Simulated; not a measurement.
Ge2W:

```
W Ge
1.0
    -1.66000    1.66000    4.09600
     1.66000   -1.66000    4.09600
     1.66000    1.66000   -4.09600
W Ge
1 2
Direct
  0.00000 0.00000 0.00000
  0.66670 0.66670 0.00000
  0.33330 0.33330 0.00000
```

* Program: an electronic-structure code
* Task: relaxation of cell and atoms
* Functional: HSE06
* Potentials or basis: built-in PAW
* Cutoff: 420 eV (not typed: the program's choice for these potentials)
* k mesh: 6 × 6 × 6
* Occupations: fermi-dirac, width 0.05 eV
* Spin: no spin polarisation

At the start: volume 15.05 Å³/atom.

Question: Where does the relaxation end?

Answer: It ends after 5 steps and the volume is 14.93 Å³/atom (-0.8 %); space group I4/mmm (No. 139, to 0.05 Å).

Step by step:
| step | energy change (eV) | largest force (eV/Å) | volume (Å³) |
| --- | --- | --- | --- |
| 1 | 0.0000 | 0.7740 | 45.15 |
| 2 | -0.0082 | 0.6202 | 44.23 |
| 3 | -0.0310 | 0.0283 | 44.85 |
| 4 | -0.0312 | 0.0018 | 44.80 |
| 5 | -0.0310 | 0.0018 | 44.80 |

Final structure:
```
CELL_PARAMETERS angstrom
-1.65731 1.65731 4.07721
1.65731 -1.65731 4.07721
1.65731 1.65731 -4.07721
ATOMIC_POSITIONS crystal
W 0.00000 0.00000 0.00000
Ge 0.66243 0.66243 0.00000
Ge 0.33757 0.33757 0.00000
```

Caveat: the k mesh is coarse (spacing up to 0.45 Å⁻¹), so the values aren't converged, least of all with exact exchange; the plane-wave basis is chosen anew once the cell has moved, so the energies of steps on either side of that aren't comparable; the PAW data sets come from PBE, with cores solved anew for the run's functional, which leaves a small shift of forces and pressure.

The HSE06 cell relaxation behind this (3 atoms in its input) needed 1.8 min (wall time) on one NVIDIA H100 GPU, with 2 threads of AMD EPYC 7R13 (Zen 3). The host was shared with other jobs. The program was a development build.
